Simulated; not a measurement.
# TiAu: a line through a two-coordinate scan, part 2 of 2

One line of a two-coordinate grid on TiAu (Pm-3m, No. 221; 2 atoms in the cell): c/a of the conventional cell is varied, at volume per atom = 14.60 Å³.

DFT PBE, scalar-relativistic, plane waves, PAW. The steps go on from the part before.

## (7) Changed: xc lda, mixing.algorithm msr1, mixing.beta 0.2, ecutwfc left out

input.yaml

```yaml
crystal:
  lattice:
    - [2.9856275512, 0.0, 0.0]
    - [0.0, 2.9856275512, 0.0]
    - [0.0, 0.0, 3.2755319864]
  atoms:
    - { symbol: Ti, position: [0.5, 0.5, 0.5] }
    - { symbol: Au, position: [0.0, 0.0, 0.0] }
kpoints:
  mp_grid: { grid: [16, 16, 16] }
hamiltonian:
  xc: lda
scf:
  occupations: { method: gaussian, width: 0.15 }
  mixing: { algorithm: msr1, beta: 0.2 }
output:
  forces: true
  eigenvalues: true
  stress: true
```

The run is started by

```bash
> dft run input.yaml --threads 1 --pin off --max-ram 2048MiB --backend cpu --events-out ev --progress --plain --runs-dir out
```

Output:

```text
Warning: RAYON_NUM_THREADS=1 ignored (pool sized by the plan → 1); use --threads N
Engine: dft, aarch64-unknown-linux-gnu
Pseudopotentials: kind: paw
Pseudopotential: Ti, paw, valence charge 12, recommended cutoff 420 eV (normal), Ti.paw
Pseudopotential: Au, paw, valence charge 19, recommended cutoff 420 eV (normal), Au.paw
Functional definition: SPW92
  exchange = slater_x
  correlation = pw_c
Crystal: 2 atoms, lattice volume = 29.198 Å³
Basis set: ecut = 420 eV, 559 PW (Γ)
Bands: 20, of which v1, the nominal top of the filled ones, is band 16 counted from 1 (15 counted from 0)
Symmetry: 16 space group operations
Space group: P4/mmm (ITA 123), of the structure as read, at distance tolerance 3.1e-5 Å
k-points: 405 of 4096
Non-local potential: Ti, projectors of the file, l = 0: 3, l = 1: 2, l = 2: 3, l = 3: 1
Non-local potential: Au, projectors of the file, l = 0: 3, l = 1: 2, l = 2: 2, l = 3: 1
PAW form: soft (Blöchl's): semilocal exchange-correlation on the pseudo side does not see the compensation charge
PAW frozen core: Ti, regenerated for the run's functional, and the local potential with it (the file was generated under x = pbe(κ = 0.804, μ = 0.2195149727645171), c = pbe(β = 0.06672455060314922))
PAW frozen core: Au, regenerated for the run's functional, and the local potential with it (the file was generated under x = pbe(κ = 0.804, μ = 0.2195149727645171), c = pbe(β = 0.06672455060314922))
PAW one-centre angular grid: Ti, 590 points (default); XC on 64 Gauss nodes
PAW one-centre angular grid: Au, 590 points (default); XC on 64 Gauss nodes
Initial density: superposition of atomic densities (neutral atoms: chi_scale 0, normalization atom), corrected by the library's trained network
Initial wavefunctions: pseudopotential atomic-orbital guess
Functional: x = slater, c = lda
SCF iter   1: F=—  HF=-15315.811728 eV  |F-HF|=—  |Δ(HF+E_count)|=         —  Δρ=7.37e-3  dr2=1.19e-2  ethr=1.77e-3  ⟨swp⟩=4.7  Hψ=29774  notcnv=0
preconditioner: auto → none  [metal: Δε(μ)=0.003 eV  Ē_g=6.942 eV  σ=0.150 eV  W_gap=0.01  n_scr=6 (ndim 8)  ℏωp=26.6 eV  f_vac=0.000  D(μ)=2.93/eV (n_scr^D=32)  sad-step TF]
SCF iter   2: F=—  HF=-15315.810919 eV  |F-HF|=—  |Δ(HF+E_count)|=   8.09e-4  Δρ=5.83e-3  dr2=6.39e-3  ethr=3.83e-5  ⟨swp⟩=1.0  Hψ=11340  notcnv=0
SCF iter   3: F=—  HF=-15315.809534 eV  |F-HF|=—  |Δ(HF+E_count)|=   1.39e-3  Δρ=1.43e-3  dr2=7.15e-4  ethr=2.06e-5  ⟨swp⟩=2.6  Hψ=12517  notcnv=0
SCF iter   4: F=—  HF=-15315.809418 eV  |F-HF|=—  |Δ(HF+E_count)|=   1.16e-4  Δρ=5.98e-4  dr2=9.00e-5  ethr=2.31e-6  ⟨swp⟩=2.1  Hψ=10998  notcnv=0
SCF iter   5: F=—  HF=-15315.809416 eV  |F-HF|=—  |Δ(HF+E_count)|=   1.64e-6  Δρ=1.81e-4  dr2=9.09e-6  ethr=2.90e-7  ⟨swp⟩=1.9  Hψ=8719  notcnv=0
SCF iter   6: F=—  HF=-15315.809418 eV  |F-HF|=—  |Δ(HF+E_count)|=   1.59e-6  Δρ=3.70e-5  dr2=4.93e-7  ethr=2.93e-8  ⟨swp⟩=2.0  Hψ=13263  notcnv=0
SCF iter   7: F=-15315.809418 eV  HF=-15315.809418 eV  |F-HF|=3.82e-10  |Δ(HF+E_count)|=   4.71e-8  Δρ=4.98e-6  dr2=2.34e-9  ethr=3.23e-10  ⟨swp⟩=4.2  Hψ=26098  notcnv=0
the search or the solves at the SCF's close seem to have found levels that the self-consistency loop had missed (the run counts 1). By its estimate they hold under 1e-12 electrons; where the run keeps them, the occupations were computed again with them
SCF 1 converged in 7 iterations: F = -15315.809418 eV  dr2 = 2.34e-9
SCF converged after 7 iterations
Free energy (F): -15315.809418 eV
Harris-Foulkes:  -15315.809418 eV  (|F-HF|=3.82e-10)
Internal energy: -15315.776176 eV  (E = F + TS)
E sigma→0 (E₀):  -15315.792797 eV
Entropy (-TS):   -0.033242 eV (-16.621 meV/atom)
Fermi energy:    20.841665 eV
--- Per-component energies (eV) ---
  E_band       = -300.795956
  E_kinetic    = 885.101369
  E_local      = -2340.886804  (includes V_loc(G=0)·N_el)
  E_nonlocal   = 89.585295
  E_hartree    = 1002.621406
  E_xc         = -328.005351
  E_vxc        = -402.714893  (∫ρ·V_xc dr)
  E_paw        = -10421.150655  (= ΣΔE_a)
  E_vpaw       = -537.125213  (= ΣTr[D̂ρ^β])
  E_aug_tail   = 0.001329  (compensation charges beyond the density's cutoff)
  E_ewald      = -4203.891432
  E_core_change = 0.848668  (= ΣΔE_core)
  E_smearing   = -0.033242  (= −TS)
  E_closure    = 0.000000  (closes the sum)
  Σ components = -15315.809418   (vs F -15315.809418, Δ=0.00e0)
--- Forces (eV/Å), atoms counted from 1 ---
  atom   1  Ti     0.00000000    -0.00000000     0.00000000
  atom   2  Au    -0.00000000    -0.00000000     0.00000000
  max |Σ_I F_I| component: 4.69e-29 eV/Å
--- Stress (GPa, compression-positive) ---
       19.970630       0.000000       0.000000
        0.000000      19.970630       0.000000
        0.000000       0.000000      26.454526
  P = ⅓ Tr σ = 22.1319 GPa (221.319 kbar)
--- Band table (eV; the first three rows and the last of 405) ---
  k-point 0: bands = ["-86.1086", "-37.4116", "-37.3853", "-37.3853", "-35.6701", "-12.2705", "-12.0886", "-12.0886", "11.0304", "13.3451", "13.3965", "15.7858", "15.7858", "16.2526", "20.9076", "21.4830", "23.3646", "23.3646", "23.4262", "26.5611"]
  k-point 1: bands = ["-86.1085", "-37.4134", "-37.3852", "-37.3852", "-35.6686", "-12.2767", "-12.0886", "-12.0886", "11.0978", "13.3647", "13.4425", "15.7823", "15.7823", "16.2618", "20.8581", "21.4662", "23.2540", "23.2540", "23.4054", "26.2683"]
  k-point 2: bands = ["-86.1085", "-37.4186", "-37.3850", "-37.3850", "-35.6643", "-12.2944", "-12.0886", "-12.0886", "11.2948", "13.4217", "13.5797", "15.7726", "15.7726", "16.2883", "20.7170", "21.3965", "22.9665", "22.9665", "23.3462", "25.5390"]
  k-point 404: bands = ["-86.1035", "-37.4544", "-37.4544", "-37.4218", "-35.5929", "-12.3624", "-12.3624", "-12.3514", "14.0263", "14.4097", "14.4097", "17.0611", "17.6009", "18.2798", "18.5097", "18.5097", "23.3129", "23.9279", "24.1522", "29.2779"]
```

It took 13 s on 1 thread of Arm Neoverse V1, shared host; peak memory 0.46 GiB.

| run | ending | energy change | pressure (GPa) | gap (eV) | force (eV/Å) | cycles | time |
| --- | --- | --- | --- | --- | --- | --- | --- |
| step 6 | converged | - | 36.3 | 0.00 | 0.00 | 6 | 17 s |
| variant | converged | not comparable | 22.1 | 0.00 | 0.00 | 7 | 13 s |

Total energies don't compare across a change of functional; the pressure goes from 36.3 to 22.1 GPa. The cutoff changed too.

## (8) Point (14.60 Å³, 1.204)

input.yaml

```yaml
crystal:
  lattice:
    - [2.8947536791, 0.0, 0.0]
    - [0.0, 2.8947536791, 0.0]
    - [0.0, 0.0, 3.4844150035]
  atoms:
    - { symbol: Ti, position: [0.5, 0.5, 0.5] }
    - { symbol: Au, position: [0.0, 0.0, 0.0] }
basis:
  ecutwfc: 520.0
kpoints:
  mp_grid: { grid: [16, 16, 16] }
hamiltonian:
  xc: pbe
scf:
  occupations: { method: gaussian, width: 0.15 }
output:
  forces: true
  stress: true
  eigenvalues: true
```

The run is started by

```bash
> dft run input.yaml --threads 1 --pin off --max-ram 2048MiB --backend cpu --events-out ev --progress --plain --runs-dir out
```

Output:

```text
[... 31 lines left out ...]
SCF 1 converged in 6 iterations: F = -15649.224063 eV  dr2 = 2.05e-8
SCF converged after 6 iterations
Free energy (F): -15649.224063 eV
Harris-Foulkes:  -15649.224063 eV  (|F-HF|=5.96e-9)
Internal energy: -15649.194763 eV  (E = F + TS)
E sigma→0 (E₀):  -15649.209413 eV
Entropy (-TS):   -0.029301 eV (-14.650 meV/atom)
Fermi energy:    21.159344 eV
--- Per-component energies (eV) ---
  E_band       = -292.213908
  E_kinetic    = 885.364081
  E_local      = -2336.623816  (includes V_loc(G=0)·N_el)
  E_nonlocal   = 78.430218
  E_hartree    = 1007.411079
  E_xc         = -330.136489
  E_vxc        = -403.538511  (∫ρ·V_xc dr)
  E_paw        = -10752.949209  (= ΣΔE_a)
  E_vpaw       = -530.667771  (= ΣTr[D̂ρ^β])
  E_aug_tail   = 0.000597  (compensation charges beyond the density's cutoff)
  E_ewald      = -4200.691224
  E_smearing   = -0.029301  (= −TS)
  E_closure    = 0.000000  (closes the sum)
  Σ components = -15649.224063   (vs F -15649.224063, Δ=0.00e0)
--- Forces (eV/Å), atoms counted from 1 ---
  atom   1  Ti     0.00000000    -0.00000000    -0.00000000
  atom   2  Au    -0.00000000     0.00000000     0.00000000
  max |Σ_I F_I| component: 3.89e-29 eV/Å
--- Stress (GPa, compression-positive) ---
       31.302961      -0.000000       0.000000
       -0.000000      31.302961      -0.000000
        0.000000      -0.000000      40.561460
  P = ⅓ Tr σ = 34.3891 GPa (343.891 kbar)
--- Band table (eV; the first three rows and the last of 405) ---
  k-point 0: bands = ["-85.6806", "-37.1067", "-37.0494", "-37.0494", "-35.8092", "-12.1850", "-11.8561", "-11.8561", "11.3288", "13.6038", "13.7252", "16.1193", "16.1193", "16.9339", "20.9366", "21.8881", "23.8178", "23.8178", "24.0020", "25.3011"]
  k-point 1: bands = ["-85.6806", "-37.1083", "-37.0494", "-37.0494", "-35.8077", "-12.1887", "-11.8562", "-11.8562", "11.3848", "13.6177", "13.7648", "16.1238", "16.1238", "16.9393", "20.8968", "21.8360", "23.7341", "23.7341", "23.9888", "25.0727"]
  k-point 2: bands = ["-85.6806", "-37.1127", "-37.0493", "-37.0493", "-35.8034", "-12.1994", "-11.8566", "-11.8566", "11.5479", "13.6581", "13.8838", "16.1367", "16.1367", "16.9549", "20.7837", "21.6536", "23.5096", "23.5096", "23.9512", "24.5131"]
  k-point 404: bands = ["-85.6728", "-37.1509", "-37.1509", "-37.0964", "-35.7148", "-12.2065", "-12.2065", "-12.1812", "14.0534", "14.7649", "14.7649", "17.0931", "18.2261", "18.5588", "19.0413", "19.0413", "23.4254", "24.6796", "25.1375", "29.3021"]
```

It took 14 s on 1 thread of Arm Neoverse V1, shared host; peak memory 0.51 GiB.

That is 213 meV/atom from the zero.

## (9) Grid point (14.60 Å³, 1.321)

Edit input.yaml of step 8 so:

```diff
@@ -2,5 +2,5 @@
   lattice:
-    - [2.8947536791, 0.0, 0.0]
-    - [0.0, 2.8947536791, 0.0]
-    - [0.0, 0.0, 3.4844150035]
+    - [2.8066158627, 0.0, 0.0]
+    - [0.0, 2.8066158627, 0.0]
+    - [0.0, 0.0, 3.7066975698]
   atoms:
```

The run is started by

```bash
> dft run input.yaml --threads 1 --pin off --max-ram 2048MiB --backend cpu --events-out ev --progress --plain --runs-dir out
```

Output:

```text
Warning: RAYON_NUM_THREADS=1 ignored (pool sized by the plan → 1); use --threads N
[... 9 set-up lines as earlier in the session ...]
Crystal: 2 atoms, lattice volume = 29.198 Å³
Basis set: ecut = 520 eV, 781 PW (Γ), exchange–correlation on 48×48×60 points (8 copies of the dense FFT grid, shifted against one another)
Bands: 20, of which v1, the nominal top of the filled ones, is band 16 counted from 1 (15 counted from 0)
[... 2 set-up lines as earlier in the session ...]
k-points: 405 of 4096
[... 8 set-up lines as earlier in the session ...]
SCF iter   1: F=—  HF=-15649.314365 eV  |F-HF|=—  |Δ(HF+E_count)|=         —  Δρ=3.64e-3  dr2=1.66e-3  ethr=1.77e-3  ⟨swp⟩=4.6  Hψ=29837  notcnv=0
preconditioner: auto → none  [metal: Δε(μ)=0.005 eV  Ē_g=7.120 eV  σ=0.150 eV  W_gap=0.02  n_scr=6 (ndim 8)  ℏωp=26.6 eV  f_vac=0.000  D(μ)=2.21/eV (n_scr^D=28)  sad-step TF]
SCF iter   2: F=—  HF=-15649.314689 eV  |F-HF|=—  |Δ(HF+E_count)|=   3.24e-4  Δρ=1.91e-3  dr2=6.12e-4  ethr=5.35e-6  ⟨swp⟩=2.5  Hψ=14352  notcnv=0
SCF iter   3: F=—  HF=-15649.314655 eV  |F-HF|=—  |Δ(HF+E_count)|=   3.44e-5  Δρ=1.82e-4  dr2=7.70e-6  ethr=1.97e-6  ⟨swp⟩=2.3  Hψ=10886  notcnv=0
SCF iter   4: F=—  HF=-15649.314652 eV  |F-HF|=—  |Δ(HF+E_count)|=   2.23e-6  Δρ=3.05e-5  dr2=2.00e-7  ethr=2.49e-8  ⟨swp⟩=2.3  Hψ=11776  notcnv=0
iter 5 did not close the SCF: its close was put off for the readings that it lacked (scf_convergence_deferred on its scf_iter line)
SCF iter   5: F=-15649.314652 eV  HF=-15649.314652 eV  |F-HF|=2.48e-8  |Δ(HF+E_count)|=   2.43e-8  Δρ=1.14e-5  dr2=3.20e-8  ethr=6.45e-10  ⟨swp⟩=2.0  Hψ=14418  notcnv=0
SCF iter   6: F=-15649.314652 eV  HF=-15649.314652 eV  |F-HF|=5.24e-10  |Δ(HF+E_count)|=   8.75e-9  Δρ=1.69e-6  dr2=9.29e-10  ethr=1.03e-10  ⟨swp⟩=2.2  Hψ=29308  notcnv=0
SCF 1 converged in 6 iterations: F = -15649.314652 eV  dr2 = 9.29e-10
SCF converged after 6 iterations
Free energy (F): -15649.314652 eV
Harris-Foulkes:  -15649.314652 eV  (|F-HF|=5.24e-10)
Internal energy: -15649.289902 eV  (E = F + TS)
E sigma→0 (E₀):  -15649.302277 eV
Entropy (-TS):   -0.024750 eV (-12.375 meV/atom)
Fermi energy:    21.079945 eV
--- Per-component energies (eV) ---
  E_band       = -292.272277
  E_kinetic    = 885.053775
  E_local      = -2346.262235  (includes V_loc(G=0)·N_el)
  E_nonlocal   = 78.560197
  E_hartree    = 1012.217631
  E_xc         = -330.054056
  E_vxc        = -403.434058  (∫ρ·V_xc dr)
  E_paw        = -10752.938395  (= ΣΔE_a)
  E_vpaw       = -530.624660  (= ΣTr[D̂ρ^β])
  E_aug_tail   = 0.000620  (compensation charges beyond the density's cutoff)
  E_ewald      = -4195.867439
  E_smearing   = -0.024750  (= −TS)
  E_closure    = -0.000000  (closes the sum)
  Σ components = -15649.314652   (vs F -15649.314652, Δ=0.00e0)
--- Forces (eV/Å), atoms counted from 1 ---
  atom   1  Ti     0.00000000     0.00000000     0.00000000
  atom   2  Au    -0.00000000     0.00000000     0.00000000
  max |Σ_I F_I| component: 5.21e-29 eV/Å
--- Stress (GPa, compression-positive) ---
       30.593745       0.000000       0.000000
        0.000000      30.593745       0.000000
        0.000000       0.000000      35.771950
  P = ⅓ Tr σ = 32.3198 GPa (323.198 kbar)
--- Band table (eV; the first three rows and the last of 405) ---
  k-point 0: bands = ["-85.7170", "-37.1493", "-37.0580", "-37.0580", "-35.7714", "-12.1859", "-11.7384", "-11.7384", "11.2213", "13.4743", "13.7233", "16.2120", "16.2120", "17.2798", "20.5873", "21.6428", "23.8271", "23.8904", "23.8904", "24.2248"]
  k-point 1: bands = ["-85.7170", "-37.1505", "-37.0580", "-37.0580", "-35.7702", "-12.1884", "-11.7385", "-11.7385", "11.2676", "13.4836", "13.7576", "16.2201", "16.2201", "17.2827", "20.5582", "21.5545", "23.6646", "23.8268", "23.8268", "24.2171"]
  k-point 2: bands = ["-85.7170", "-37.1537", "-37.0580", "-37.0580", "-35.7667", "-12.1953", "-11.7389", "-11.7389", "11.4023", "13.5104", "13.8612", "16.2436", "16.2436", "17.2912", "20.4757", "21.2599", "23.2847", "23.6524", "23.6524", "24.1952"]
  k-point 404: bands = ["-85.7046", "-37.2032", "-37.2032", "-37.1235", "-35.6430", "-12.1900", "-12.1900", "-12.1161", "13.7435", "14.7385", "14.7385", "16.8481", "18.4364", "18.5831", "19.2098", "19.2098", "23.1419", "25.0626", "25.8745", "28.9636"]
```

Run time: 14 s. Hardware: 1 thread of Arm Neoverse V1, shared host; peak memory 0.52 GiB.

On the map this point reads 168 meV/atom.

## (10) Grid point (14.60 Å³, 1.449)

Edit input.yaml of step 9 so:

```diff
@@ -2,5 +2,5 @@
   lattice:
-    - [2.8066158627, 0.0, 0.0]
-    - [0.0, 2.8066158627, 0.0]
-    - [0.0, 0.0, 3.7066975698]
+    - [2.721206959, 0.0, 0.0]
+    - [0.0, 2.721206959, 0.0]
+    - [0.0, 0.0, 3.9430288836]
   atoms:
```

The run is started by

```bash
> dft run input.yaml --threads 1 --pin off --max-ram 2048MiB --backend cpu --events-out ev --progress --plain --runs-dir out
```

Output:

```text
[... 32 lines left out ...]
SCF 1 converged in 6 iterations: F = -15649.345835 eV  dr2 = 2.85e-9
SCF converged after 6 iterations
Free energy (F): -15649.345835 eV
Harris-Foulkes:  -15649.345835 eV  (|F-HF|=1.37e-9)
Internal energy: -15649.320230 eV  (E = F + TS)
E sigma→0 (E₀):  -15649.333033 eV
Entropy (-TS):   -0.025606 eV (-12.803 meV/atom)
Fermi energy:    21.081754 eV
--- Per-component energies (eV) ---
  E_band       = -292.439810
  E_kinetic    = 884.703434
  E_local      = -2360.555537  (includes V_loc(G=0)·N_el)
  E_nonlocal   = 78.851710
  E_hartree    = 1019.221379
  E_xc         = -329.911345
  E_vxc        = -403.252752  (∫ρ·V_xc dr)
  E_paw        = -10752.977672  (= ΣΔE_a)
  E_vpaw       = -530.631421  (= ΣTr[D̂ρ^β])
  E_aug_tail   = 0.000615  (compensation charges beyond the density's cutoff)
  E_ewald      = -4188.652816
  E_smearing   = -0.025606  (= −TS)
  E_closure    = -0.000000  (closes the sum)
  Σ components = -15649.345835   (vs F -15649.345835, Δ=0.00e0)
--- Forces (eV/Å), atoms counted from 1 ---
  atom   1  Ti     0.00000000     0.00000000     0.00000000
  atom   2  Au    -0.00000000     0.00000000     0.00000000
  max |Σ_I F_I| component: 9.86e-31 eV/Å
--- Stress (GPa, compression-positive) ---
       30.000627       0.000000       0.000000
        0.000000      30.000627       0.000000
        0.000000       0.000000      29.927463
  P = ⅓ Tr σ = 29.9762 GPa (299.762 kbar)
--- Band table (eV; the first three rows and the last of 405) ---
  k-point 0: bands = ["-85.8082", "-37.2200", "-37.1230", "-37.1230", "-35.6684", "-12.1077", "-11.5416", "-11.5416", "11.0607", "13.2192", "13.7161", "16.3708", "16.3708", "17.5700", "20.3202", "21.2065", "22.5274", "24.0149", "24.0149", "24.5680"]
  k-point 1: bands = ["-85.8082", "-37.2207", "-37.1230", "-37.1230", "-35.6675", "-12.1094", "-11.5417", "-11.5417", "11.0981", "13.2247", "13.7459", "16.3794", "16.3794", "17.5714", "20.3011", "21.0765", "22.4410", "23.9676", "23.9676", "24.5640"]
  k-point 2: bands = ["-85.8082", "-37.2228", "-37.1230", "-37.1230", "-35.6651", "-12.1141", "-11.5420", "-11.5420", "11.2065", "13.2404", "13.8365", "16.4041", "16.4041", "17.5754", "20.2469", "20.6766", "22.2513", "23.8361", "23.8361", "24.5528"]
  k-point 404: bands = ["-85.7886", "-37.3278", "-37.3278", "-37.1785", "-35.4910", "-12.1202", "-12.1202", "-11.9765", "13.3575", "14.6543", "14.6543", "16.6663", "18.3536", "18.9303", "19.4312", "19.4312", "22.9756", "25.5458", "26.7557", "28.6476"]
```

It took 14 s on 1 thread of Arm Neoverse V1, shared host; peak memory 0.52 GiB.

Energy on the map's scale: 152 meV/atom.

## (11) What came out

The summary covers parts 1 to 2.

```
c/a of the conventional cell  step  energy (meV/atom)  slope (meV/atom per unit)  pressure (GPa)
                       0.831     3                255                          8            35.8
                       0.911     4                265                        149            36.6
                       1.000     5                273                          0            37.1
                       1.097     6                258                       −350            36.3
                       1.204     8                213                       −467            34.4
                       1.321     9                168                       −238            32.3
                       1.449    10                152                          3            30.0
```

Energies count from the relaxed crystal. Slopes come from the forces (and the stress, where the cell changes), not from differences of energies.

```
                                                                                               run                                             outcome
step 7, run with xc lda, mixing.algorithm msr1, mixing.beta 0.2, ecutwfc left out (against step 6)  converged; the pressure goes from 36.3 to 22.1 GPa
```

The lowest point computed is at the end of the line, 1.449, but the slope there points inward, so the minimum lies between it and the next point. The highest point computed, at 1.000, lies 121 meV/atom above the lowest. This is one cut through a surface in two coordinates; the map's lowest point lies off it. The runs treat Au without spin-orbit coupling.
